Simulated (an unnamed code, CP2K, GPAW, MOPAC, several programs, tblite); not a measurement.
What each method gives for Tl₂TeCl₆ (Fm-3m)

A 9-atom cell of Tl₂TeCl₆ started from a crystallographic database, relaxed with r2SCAN+rVV10 in the unnamed code, was computed with several methods. It is cubic, Fm-3m (No. 225); conventional cell a = 10.003 Å, 27.80 Å³ an atom. Around Tl lie 12 Cl at 3.54 Å; around Te lie 6 Cl at 2.54 Å; around Cl lie 1 Te at 2.54 Å and 4 Tl at 3.54 Å. Calculated for a static, non-magnetic cell.

```
CELL_PARAMETERS angstrom
0.00000 5.00153 5.00153
5.00153 0.00000 5.00153
5.00153 5.00153 0.00000
ATOMIC_POSITIONS crystal
Tl 0.25000 0.25000 0.25000
Tl 0.75000 0.75000 0.75000
Te 0.00000 0.00000 0.00000
Cl 0.74630 0.25370 0.25370
Cl 0.25370 0.74630 0.25370
Cl 0.25370 0.74630 0.74630
Cl 0.74630 0.25370 0.74630
Cl 0.25370 0.25370 0.74630
Cl 0.74630 0.74630 0.25370
```

Gaps and times are for a single point on this cell; volume and bulk modulus come from each method's own relaxation or energy curve at fixed shape, which is too stiff where a cell has free coordinates or axes. Times are rough, from shared hosts (Arm Neoverse V2), and each method has its own mesh and cell size. A double dagger marks a value from a curve with shape and coordinates held. PM6 (MOPAC), PM7 (MOPAC), GFN1-xTB (tblite), GFN2-xTB (tblite) treat a cluster of cells at its zone centre, which samples few k points: where these miss a band edge, the gap comes out too large for that reason alone. Gaps from k meshes are read at a limited set of points (mesh, symmetry points, PBE's band edges), so each method's own least gap may be somewhat smaller. xTB and the PM methods were fitted mostly to molecules, and can miss a solid's gap by electronvolts. Minimal bases can be far off for gaps. Curves at held shape can't give the bulk modulus of a layered or molecular crystal, so none is listed. GLLB-SC's gap includes the derivative discontinuity. d marks a direct gap, i an indirect one (no mark: not told apart), a dash a value that wasn't computed or didn't pass its checks.

| method | kind | gap (eV) | own volume (Å³/atom) | bulk modulus (GPa) | atoms computed | processor time |
| --- | --- | --- | --- | --- | --- | --- |
| GFN1-xTB (tblite) | tight binding | 3.67 | – | – | 36 | – |
| GFN2-xTB (tblite) | tight binding | 3.65 | – | – | 36 | – |
| light PBE (260 eV, its own mesh) | light plane-wave | 2.39 i | – | – | 9 | 2.5 s |
| PM7 (MOPAC) | semi-empirical | 7.28 | – | – | 36 | – |
| PBE | semilocal | 2.40 i | – | – | 9 | 6.7 s |
| PBE/SZV (CP2K) | small basis | 2.10 i | – | – | 9 | – |
| r2SCAN | semilocal | 2.61 i | – | – | 9 | 18 s |
| PM6 (MOPAC) | semi-empirical | 4.22 | – | – | 36 | – |
| PBE/DZVP (CP2K) | small basis | 2.36 i | 29.93‡ | – | 9 | – |
| GLLB-SC (GPAW) | model potential | 3.73 | – | – | 9 | – |

Against r2SCAN (2.61 eV) the nearest gap at the points sampled is that of PBE (-0.21 eV) and the farthest that of PM7 (MOPAC) (+4.67 eV). r2SCAN is only a yardstick of convenience: semilocal gaps usually lie below measured ones, which GLLB-SC and hybrids aim to mend.

Spin-orbit coupling is left out; in compounds of Pb, Bi, Tl or Hg it can lower a gap by up to about 1 eV, split its edges or invert the bands.
